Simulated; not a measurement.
# CH₈GeSi₂: single points with varied inputs

Aim: run CH₈GeSi₂ under a spread of inputs, and see what each costs and gives.

Program: an electronic-structure code, Gaussian basis. Level of theory: the settings change from run to run. These are calculated values, not measurements.

## (1) The geometry

An earlier PBE0-D4 in a triple-zeta def2 set relaxation fixed the geometry.

SMILES `[CH2]1[SiH2][SiH2][GeH2]1`, 12 atoms, charge 0, spin multiplicity 1.

Atoms are counted from 1 here; the program's logs count them from 0.

Bond lengths: C1–Si2 1.892 Å, C1–Ge4 1.994 Å, C1–H5 1.094 Å, C1–H6 1.090 Å, Si2–Si3 2.349 Å, Si2–H7 1.490 Å, Si2–H8 1.490 Å, Si3–Ge4 2.399 Å, Si3–H9 1.489 Å, Si3–H10 1.486 Å, Ge4–H11 1.540 Å, Ge4–H12 1.540 Å. Angles: Si2–C1–Ge4 97.7°, Si2–C1–H5 110.4°, Si2–C1–H6 116.4°, Ge4–C1–H5 107.9°, Ge4–C1–H6 115.5°, H5–C1–H6 108.5°, C1–Si2–Si3 91.0°, C1–Si2–H7 116.1°, C1–Si2–H8 109.9°, Si3–Si2–H7 121.3°, Si3–Si2–H8 109.2°, H7–Si2–H8 108.3°, Si2–Si3–Ge4 76.1°, Si2–Si3–H9 113.8°, Si2–Si3–H10 121.4°, Ge4–Si3–H9 111.5°, Ge4–Si3–H10 121.1°, H9–Si3–H10 109.5° and more.

## (2) B3LYP5/cc-pVTZ-DK

This run has atoms shaken by 0.15 Å, density fitting with cc-pVTZ-jkfit, a grid of angular degree 11, high accuracy.

Contents of in.yaml:

```yaml
crystal:
  periodic: [false, false, false]
  atoms:
    - {symbol: C, position_ang: [-1.166148, 0.175343, -0.596761]}
    - {symbol: Si, position_ang: [-0.892585, 0.475916, 1.104208]}
    - {symbol: Si, position_ang: [1.213591, -0.502626, 0.726529]}
    - {symbol: Ge, position_ang: [0.579344, 0.014944, -1.469974]}
    - {symbol: H, position_ang: [-1.704369, -1.068172, -0.522627]}
    - {symbol: H, position_ang: [-2.039578, 0.889281, -0.993930]}
    - {symbol: H, position_ang: [-1.539919, -0.131911, 2.124287]}
    - {symbol: H, position_ang: [-0.529581, 1.880555, 1.557736]}
    - {symbol: H, position_ang: [1.504648, -1.815049, 1.108147]}
    - {symbol: H, position_ang: [2.681747, -0.012739, 1.477098]}
    - {symbol: H, position_ang: [0.733696, -0.819752, -2.435695]}
    - {symbol: H, position_ang: [1.297505, 1.547327, -1.962611]}
basis:
  gaussian: {orbitals: cc-pVTZ-DK, fitting: {mean_field: cc-pVTZ-jkfit}, final_grid: {core_spheres: 5, valence_spheres: 4, degree: 11}}
hamiltonian: {xc: {name: B3LYP5}}
accuracy: high
output: {forces: true}
```

Command:

```sh
> dft run in.yaml --threads 4 --pin off --events-out ev --progress --plain --max-ram 10444MiB
```

The log of the run:

```text
Functional definition: B3LYP5
  name "B3LYP5"
  cite "Stephens, Devlin, Chabalowski & Frisch, J. Phys. Chem. 98, 11623 (1994) doi:10.1021/j100096a001"
  cite "Becke, Phys. Rev. A 38, 3098 (1988) doi:10.1103/PhysRevA.38.3098"
  cite "Lee, Yang & Parr, Phys. Rev. B 37, 785 (1988) doi:10.1103/PhysRevB.37.785"
  cite "Vosko, Wilk & Nusair, Can. J. Phys. 58, 1200 (1980) doi:10.1139/p80-159"
  parameter a0 = 0.2
  parameter ax = 0.72
  parameter ac = 0.81
  exchange = (1 - a0 - ax)*slater_x + ax*b88_x + a0*exact_x
  correlation = (1 - ac)*vwn5_c + ac*lyp_c
768 factors; integrals over basis functions are off by at most 7.5e-1 eV
mean field evaluation 1: about -74053.7717 eV, gradient 5.3e1 eV
mean field evaluation 2: about -74044.6030 eV, gradient 7.3e1 eV
mean field evaluation 4: about -74060.2320 eV, gradient 3.7e0 eV
mean field evaluation 8: about -74060.2602 eV, gradient 8.7e-2 eV
mean field evaluation 16: about -74060.2602 eV, gradient 2.8e-5 eV
mean field -74060.26024070 eV, -2721.6643639982 hartree, gradient 2.0e-8 eV, S^2 0.000000; 0 other end points of the search recorded, 0 dependent functions left out
the calculation of the forces begins
reference -74060.26033805 eV, -2721.6643675760 hartree; 37, 37 occupied and 216, 216 virtual orbitals, 768 factors
Total energy: -74060.26033805 eV, -2721.6643675760 hartree
Relativity: scalar
Atom 0 at    -1.166148     0.175343    -0.596761 Å, force    -5.388714    -1.861475    -3.133870 eV/Å
Atom 1 at    -0.892585     0.475916     1.104208 Å, force     3.659516     2.150461     1.616431 eV/Å
Atom 2 at     1.213591    -0.502626     0.726529 Å, force     2.888679     1.871856     1.836458 eV/Å
Atom 3 at     0.579344     0.014944    -1.469974 Å, force     0.660558     6.164045     4.397087 eV/Å
Atom 4 at    -1.704369    -1.068172    -0.522627 Å, force     1.560191     3.544086    -0.579426 eV/Å
Atom 5 at    -2.039578     0.889281    -0.993930 Å, force     1.800554    -1.756685     0.237803 eV/Å
Atom 6 at    -1.539919    -0.131911     2.124287 Å, force    -2.030537    -1.298198     2.037176 eV/Å
Atom 7 at    -0.529581     1.880555     1.557736 Å, force    -0.497852    -0.277376    -0.392047 eV/Å
Atom 8 at     1.504648    -1.815049     1.108147 Å, force    -0.199381    -2.180246     0.137045 eV/Å
Atom 9 at     2.681747    -0.012739     1.477098 Å, force    -1.948033    -0.055289    -1.189413 eV/Å
Atom 10 at     0.733696    -0.819752    -2.435695 Å, force     0.649127    -4.455053    -5.575528 eV/Å
Atom 11 at     1.297505     1.547327    -1.962611 Å, force    -1.154108    -1.846127     0.608285 eV/Å
Dipole moment:    -0.463735    -0.119567    -0.249325 e Å
```

It took 3.9 s on 4 threads of Arm Neoverse V1, shared host.

Largest force 7.600 eV/Å, dipole 2.59 D.

## (3) PBE0/def2-SVP

Options: relativity set to none.

Contents of in.yaml:

```yaml
crystal:
  periodic: [false, false, false]
  atoms:
    - {symbol: C, position_ang: [-1.230175, 0.128871, -0.582224]}
    - {symbol: Si, position_ang: [-0.701236, 0.423318, 1.210029]}
    - {symbol: Si, position_ang: [1.367145, -0.617106, 0.813514]}
    - {symbol: Ge, position_ang: [0.592000, -0.021916, -1.376997]}
    - {symbol: H, position_ang: [-1.720331, -0.844028, -0.679317]}
    - {symbol: H, position_ang: [-1.875634, 0.886482, -1.027334]}
    - {symbol: H, position_ang: [-1.631475, -0.079868, 2.259397]}
    - {symbol: H, position_ang: [-0.480488, 1.879256, 1.440301]}
    - {symbol: H, position_ang: [1.346937, -2.092564, 1.016194]}
    - {symbol: H, position_ang: [2.632620, -0.059436, 1.357844]}
    - {symbol: H, position_ang: [0.687914, -1.015593, -2.549652]}
    - {symbol: H, position_ang: [1.089724, 1.357485, -1.847753]}
basis:
  gaussian: {orbitals: def2-SVP}
hamiltonian: {xc: {name: PBE0}, pseudopotentials: {relativity: none}}
```

The command is unchanged.

The log of the run:

```text
Functional definition: PBE0
  name "PBE0"
  cite "Adamo & Barone, J. Chem. Phys. 110, 6158 (1999) doi:10.1063/1.478522"
  cite "Perdew, Burke & Ernzerhof, Phys. Rev. Lett. 77, 3865 (1996) doi:10.1103/PhysRevLett.77.3865"
  parent pbe
  parameter a = 0.25
  parameter kappa = 0.804
  parameter beta = 0.06672455060314922
  exchange = (1 - a)*pbe_x(kappa = kappa, mu = beta*pi^2/3) + a*exact_x
  correlation = pbe_c(beta = beta)
1209 factors; integrals over basis functions are off by at most 1.5e-3 eV
mean field evaluation 1: about -73408.1367 eV, gradient 4.3e1 eV
mean field evaluation 2: about -73403.8649 eV, gradient 5.6e1 eV
mean field evaluation 4: about -73412.5616 eV, gradient 1.8e0 eV
mean field evaluation 8: about -73412.6159 eV, gradient 1.0e-1 eV
mean field evaluation 16: about -73412.6159 eV, gradient 4.9e-5 eV
mean field -73412.61592680 eV, -2697.8638744515 hartree, gradient 4.9e-5 eV, S^2 0.000000; 0 other end points of the search recorded, 0 dependent functions left out
reference -73412.61595780 eV, -2697.8638755908 hartree; 37, 37 occupied and 85, 85 virtual orbitals, 1209 factors
Total energy: -73412.61595780 eV, -2697.8638755908 hartree
```

Wall time 1.6 s (4 threads of Arm Neoverse V1, shared host).

## (4) revPBE0/def2-SVPD

This run has density fitting with def2-universal-jkfit, a grid of angular degree 23, finite nuclei, D4 dispersion, the search for lower states set to light.

Edit in.yaml of step 3 so:

```diff
@@ -16,3 +16,4 @@
 basis:
-  gaussian: {orbitals: def2-SVP}
-hamiltonian: {xc: {name: PBE0}, pseudopotentials: {relativity: none}}
+  gaussian: {orbitals: def2-SVPD, fitting: {mean_field: def2-universal-jkfit}, final_grid: {core_spheres: 8, valence_spheres: 7, degree: 23}, nuclear_model: gaussian}
+hamiltonian: {xc: {name: revPBE0}, dispersion: d4}
+scf: {lower_state_search: light}
```

Same command.

The log of the run:

```text
Functional definition: revPBE0
  name "revPBE0"
  cite "Zhang & Yang, Phys. Rev. Lett. 80, 890 (1998) doi:10.1103/PhysRevLett.80.890"
  cite "Adamo & Barone, J. Chem. Phys. 110, 6158 (1999) doi:10.1063/1.478522"
  cite "Perdew, Burke & Ernzerhof, Phys. Rev. Lett. 77, 3865 (1996) doi:10.1103/PhysRevLett.77.3865"
  parameter a = 0.25
  parameter kappa = 1.245
  parameter beta = 0.06672455060314922
  exchange = (1 - a)*pbe_x(kappa = kappa, mu = beta*pi^2/3) + a*exact_x
  correlation = pbe_c(beta = beta)
741 factors; integrals over basis functions are off by at most 3.4e-1 eV
mean field evaluation 1: about -73416.2493 eV, gradient 4.3e1 eV
mean field evaluation 2: about -73411.9743 eV, gradient 5.5e1 eV
mean field evaluation 4: about -73420.5389 eV, gradient 2.0e0 eV
mean field evaluation 8: about -73420.5448 eV, gradient 1.9e-2 eV
mean field -73420.54479467 eV, -2698.1552549715 hartree, gradient 7.7e-5 eV, S^2 0.000000; 0 other end points of the search recorded, 0 dependent functions left out
reference -73420.54483189 eV, -2698.1552563391 hartree; 37, 37 occupied and 133, 133 virtual orbitals, 741 factors
Total energy: -73421.29277351 eV, -2698.1827426866 hartree
```

It took 1.4 s on 4 threads of Arm Neoverse V1, shared host.

## (5) PBE-QIDH/cc-pVTZ-DK

Options: charge +1, multiplicity 2, relativity set to scalar, the search for lower states set to full.

Edit in.yaml of step 4 so:

```diff
@@ -16,4 +16,7 @@
 basis:
-  gaussian: {orbitals: def2-SVPD, fitting: {mean_field: def2-universal-jkfit}, final_grid: {core_spheres: 8, valence_spheres: 7, degree: 23}, nuclear_model: gaussian}
-hamiltonian: {xc: {name: revPBE0}, dispersion: d4}
-scf: {lower_state_search: light}
+  gaussian: {orbitals: cc-pVTZ-DK}
+total_charge: 1
+magnetization: {spin_polarized: true, initial_magnetization: 1}
+hamiltonian: {xc: {name: PBE-QIDH}, pseudopotentials: {relativity: scalar}}
+scf: {lower_state_search: full}
+output: {forces: true}
```

Same command.

The log of the run:

```text
Functional definition: PBE-QIDH
  name "PBE-QIDH"
  cite "Brémond, Sancho-García, Pérez-Jiménez & Adamo, J. Chem. Phys. 141, 031101 (2014) doi:10.1063/1.4890314"
  cite "Perdew, Burke & Ernzerhof, Phys. Rev. Lett. 77, 3865 (1996) doi:10.1103/PhysRevLett.77.3865"
  parameter a = 3^(-1/3)
  parameter c = 1/3
  exchange = (1 - a)*pbe_x + a*exact_x
  correlation = (1 - c)*pbe_c + c*(mp2_os + mp2_ss)
1459 factors; integrals over basis functions are off by at most 1.0e-3 eV
mean field evaluation 1: about -74016.3350 eV, gradient 3.4e1 eV
mean field evaluation 2: about -74016.3349 eV, gradient 3.4e1 eV
mean field evaluation 4: about -74022.3835 eV, gradient 2.4e0 eV
mean field evaluation 8: about -74022.4592 eV, gradient 3.4e-1 eV
mean field evaluation 16: about -74022.4673 eV, gradient 1.1e-2 eV
mean field evaluation 32: about -74021.7505 eV, gradient 5.2e0 eV
mean field evaluation 64: about -74022.4673 eV, gradient 1.8e-3 eV
mean field evaluation 96: about -74022.4673 eV, gradient 2.6e-4 eV
mean field -74022.46731894 eV, -2720.2754997405 hartree, gradient 8.6e-6 eV, S^2 0.767941; 5 other end points of the search recorded, 0 dependent functions left out
20 core orbitals not correlated: weight in the atoms' cores, before any rotation towards them, 1.000 or more for the frozen orbitals, at most 0.000 for the correlated occupied ones
reference -74022.46733501 eV, -2720.2755003311 hartree; 17, 16 occupied and 216, 217 virtual orbitals, 1459 factors
second order -18.65216426 eV of doubles, -0.00000000 eV of singles
the calculation of the forces begins
Total energy: -74028.68472309 eV, -2720.5039851290 hartree
Relativity: scalar
Atom 0 at    -1.230175     0.128871    -0.582224 Å, force     0.384807    -0.259010    -0.005898 eV/Å
Atom 1 at    -0.701236     0.423318     1.210029 Å, force    -2.073551     1.309412    -0.879123 eV/Å
Atom 2 at     1.367145    -0.617106     0.813514 Å, force     2.223537    -1.256781     1.511769 eV/Å
Atom 3 at     0.592000    -0.021916    -1.376997 Å, force    -2.121715     1.213578    -1.760140 eV/Å
Atom 4 at    -1.720331    -0.844028    -0.679317 Å, force     0.086375     0.127299    -0.003380 eV/Å
Atom 5 at    -1.875634     0.886482    -1.027334 Å, force     0.186239    -0.079891     0.084427 eV/Å
Atom 6 at    -1.631475    -0.079868     2.259397 Å, force     0.580344    -0.401324     0.002691 eV/Å
Atom 7 at    -0.480488     1.879256     1.440301 Å, force     0.461862    -0.308121    -0.022293 eV/Å
Atom 8 at     1.346937    -2.092564     1.016194 Å, force    -0.062310     0.223111    -0.096586 eV/Å
Atom 9 at     2.632620    -0.059436     1.357844 Å, force    -0.211335    -0.023966    -0.142245 eV/Å
Atom 10 at     0.687914    -1.015593    -2.549652 Å, force     0.338506    -0.153972     0.743116 eV/Å
Atom 11 at     1.089724     1.357485    -1.847753 Å, force     0.207240    -0.390335     0.567662 eV/Å
Dipole moment:     0.074852    -0.115538     0.354153 e Å
```

It took 67 s on 4 threads of Arm Neoverse V1, shared host; peak memory 1.3 GiB.

Largest force 3.012 eV/Å, ⟨S²⟩ 0.768.

## (6) wB97M-V/def2-TZVPP

Set apart from the defaults: charge +1, multiplicity 2, density fitting with def2-universal-jkfit, high accuracy.

Edit in.yaml of step 5 so:

```diff
@@ -16,7 +16,6 @@
 basis:
-  gaussian: {orbitals: cc-pVTZ-DK}
+  gaussian: {orbitals: def2-TZVPP, fitting: {mean_field: def2-universal-jkfit}}
 total_charge: 1
 magnetization: {spin_polarized: true, initial_magnetization: 1}
-hamiltonian: {xc: {name: PBE-QIDH}, pseudopotentials: {relativity: scalar}}
-scf: {lower_state_search: full}
-output: {forces: true}
+hamiltonian: {xc: {name: wB97M-V}}
+accuracy: high
```

Launched as before.

The log of the run:

```text
Functional definition: wB97M-V
  name "wB97M-V"
  cite "Mardirossian & Head-Gordon, J. Chem. Phys. 144, 214110 (2016) doi:10.1063/1.4952647"
  cite "Becke, J. Chem. Phys. 107, 8554 (1997) doi:10.1063/1.475007"
  cite "Vydrov & Van Voorhis, J. Chem. Phys. 133, 244103 (2010) doi:10.1063/1.3521275"
  # Of w^i u^j: cxij and so on, Table III.
  parameter omega = 0.3/bohr
  parameter cx = 0.15
  parameter cx01 = 1.007
  parameter cx10 = 0.259
  parameter css00 = 0.443
  parameter css04 = -1.437
  parameter css10 = -4.535
  parameter css20 = -3.390
  parameter css43 = 4.278
  parameter cos00 = 1.000
  parameter cos10 = 1.358
  parameter cos20 = 2.924
  parameter cos21 = -8.812
  parameter cos60 = -1.390
  parameter cos61 = 9.142
  parameter b = 6.0
  parameter c = 0.01
  gx(w, u) = 1 - cx + cx01*u + cx10*w
  gss(w, u) = css00 + css04*u^4 + css10*w + css20*w^2 + css43*w^4*u^3
  gos(w, u) = cos00 + cos10*w + (cos20 + cos21*u)*w^2 + (cos60 + cos61*u)*w^6
  exchange = spin_sum(e_x_unif_sr(omega)*gx(b97_w, b97_u_x)) + cx*exact_x_sr(omega) + exact_x_lr(omega)
  correlation = spin_sum(e_c_pw_mod_same_spin*gss(b97_w, b97_u_same))
      + integral(e_c_pw_mod_opposite_spin*gos(b97_w_opposite, b97_u_opposite)) + vv10(b, c)
741 factors; integrals over basis functions are off by at most 1.1e0 eV
741 factors; integrals over basis functions are off by at most 1.8e-6 eV
mean field evaluation 1: about -73419.3252 eV, gradient 4.1e1 eV
mean field evaluation 2: about -73419.1062 eV, gradient 3.9e1 eV
mean field evaluation 4: about -73426.9687 eV, gradient 1.1e0 eV
mean field evaluation 8: about -73426.9966 eV, gradient 2.0e-1 eV
mean field evaluation 16: about -73427.0045 eV, gradient 7.7e-3 eV
mean field evaluation 32: about -73427.0045 eV, gradient 1.9e-6 eV
mean field -73427.00452541 eV, -2698.3926456974 hartree, gradient 8.0e-8 eV, S^2 0.753992; 4 other end points of the search recorded, 0 dependent functions left out
reference -73427.00453160 eV, -2698.3926459249 hartree; 37, 36 occupied and 238, 239 virtual orbitals, 741 factors
Total energy: -73427.00453160 eV, -2698.3926459249 hartree
```

It took 2.3 min on 4 threads of Arm Neoverse V1, shared host; peak memory 2.1 GiB.

⟨S²⟩ 0.754.

## (7) revPBE/def2-TZVPP

This run has unrestricted orbitals, D4 dispersion, relativity set to scalar, the search for lower states set to off.

Edit in.yaml of step 6 so:

```diff
@@ -16,6 +16,5 @@
 basis:
-  gaussian: {orbitals: def2-TZVPP, fitting: {mean_field: def2-universal-jkfit}}
-total_charge: 1
-magnetization: {spin_polarized: true, initial_magnetization: 1}
-hamiltonian: {xc: {name: wB97M-V}}
-accuracy: high
+  gaussian: {orbitals: def2-TZVPP}
+magnetization: {spin_polarized: true, initial_magnetization: 0}
+hamiltonian: {xc: {name: revPBE}, dispersion: d4, pseudopotentials: {relativity: scalar}}
+scf: {lower_state_search: off}
```

The command is unchanged.

The log of the run:

```text
Functional definition: revPBE
  name "revPBE"
  cite "Zhang & Yang, Phys. Rev. Lett. 80, 890 (1998) doi:10.1103/PhysRevLett.80.890"
  cite "Perdew, Burke & Ernzerhof, Phys. Rev. Lett. 77, 3865 (1996) doi:10.1103/PhysRevLett.77.3865"
  parameter kappa = 1.245
  parameter beta = 0.06672455060314922
  exchange = pbe_x(kappa = kappa, mu = beta*pi^2/3)
  correlation = pbe_c(beta = beta)
these checks for a lower state are left out or cut short: stability, starts, cluster_reference, orbital_swaps, neighbouring_geometries, increment
1586 factors; their error is unknown
mean field evaluation 1: about -73920.6795 eV, gradient 4.8e1 eV
mean field evaluation 2: about -73895.2739 eV, gradient 7.6e1 eV
mean field evaluation 4: about -73930.5080 eV, gradient 6.7e0 eV
mean field evaluation 8: about -73930.6941 eV, gradient 1.5e-1 eV
mean field evaluation 16: about -73930.6465 eV, gradient 3.3e-4 eV
mean field -73930.64647545 eV, -2716.9011459807 hartree, gradient 5.3e-6 eV, S^2 0.000000; 0 other end points of the search recorded, 0 dependent functions left out
reference -73930.64653735 eV, -2716.9011482554 hartree; 37, 37 occupied and 238, 238 virtual orbitals, 1586 factors
Total energy: -73931.49013435 eV, -2716.9321498736 hartree
Relativity: scalar
Checks for a lower state left out: stability, starts, cluster_reference, orbital_swaps, neighbouring_geometries, increment
```

It took 3.6 s on 4 threads of Arm Neoverse V1, shared host.

⟨S²⟩ 0.000.

## (8) PBE0/def2-mTZVP

Options: charge +1, multiplicity 2, atoms shaken by 0.03 Å, D4 dispersion, high accuracy.

Contents of in.yaml:

```yaml
crystal:
  periodic: [false, false, false]
  atoms:
    - {symbol: C, position_ang: [-1.206816, 0.122029, -0.618606]}
    - {symbol: Si, position_ang: [-0.642307, 0.390512, 1.201423]}
    - {symbol: Si, position_ang: [1.354229, -0.650356, 0.797195]}
    - {symbol: Ge, position_ang: [0.641915, 0.053134, -1.380773]}
    - {symbol: H, position_ang: [-1.747448, -0.832881, -0.647872]}
    - {symbol: H, position_ang: [-1.925062, 0.920776, -1.005717]}
    - {symbol: H, position_ang: [-1.674546, -0.084730, 2.214530]}
    - {symbol: H, position_ang: [-0.499189, 1.948254, 1.409255]}
    - {symbol: H, position_ang: [1.391684, -2.091320, 0.970732]}
    - {symbol: H, position_ang: [2.643790, -0.045691, 1.298401]}
    - {symbol: H, position_ang: [0.676707, -0.991360, -2.512306]}
    - {symbol: H, position_ang: [1.056263, 1.368578, -1.867285]}
basis:
  gaussian: {orbitals: def2-mTZVP}
total_charge: 1
magnetization: {spin_polarized: true, initial_magnetization: 1}
hamiltonian: {xc: {name: PBE0}, dispersion: d4}
accuracy: high
```

The command is unchanged.

The log of the run:

```text
Functional definition: PBE0
  name "PBE0"
  cite "Adamo & Barone, J. Chem. Phys. 110, 6158 (1999) doi:10.1063/1.478522"
  cite "Perdew, Burke & Ernzerhof, Phys. Rev. Lett. 77, 3865 (1996) doi:10.1103/PhysRevLett.77.3865"
  parent pbe
  parameter a = 0.25
  parameter kappa = 0.804
  parameter beta = 0.06672455060314922
  exchange = (1 - a)*pbe_x(kappa = kappa, mu = beta*pi^2/3) + a*exact_x
  correlation = pbe_c(beta = beta)
2532 factors; integrals over basis functions are off by at most 4.8e-9 eV
mean field evaluation 1: about -73405.2874 eV, gradient 4.8e1 eV
mean field evaluation 2: about -73382.2940 eV, gradient 6.9e1 eV
mean field evaluation 4: about -73415.9707 eV, gradient 5.0e0 eV
mean field evaluation 8: about -73416.1396 eV, gradient 1.4e-1 eV
mean field evaluation 16: about -73416.1398 eV, gradient 7.1e-4 eV
mean field evaluation 32: about -73416.1398 eV, gradient 1.2e-7 eV
mean field -73416.13983890 eV, -2697.9933758325 hartree, gradient 4.8e-8 eV, S^2 0.755448; 4 other end points of the search recorded, 0 dependent functions left out
reference -73416.13984271 eV, -2697.9933759726 hartree; 37, 36 occupied and 86, 87 virtual orbitals, 2532 factors
Total energy: -73416.38067078 eV, -2698.0022262411 hartree
```

Run time: 13 s. Hardware: 4 threads of Arm Neoverse V1, shared host; peak memory 0.87 GiB.

⟨S²⟩ 0.755.

(Continued in part 2 of 2.)
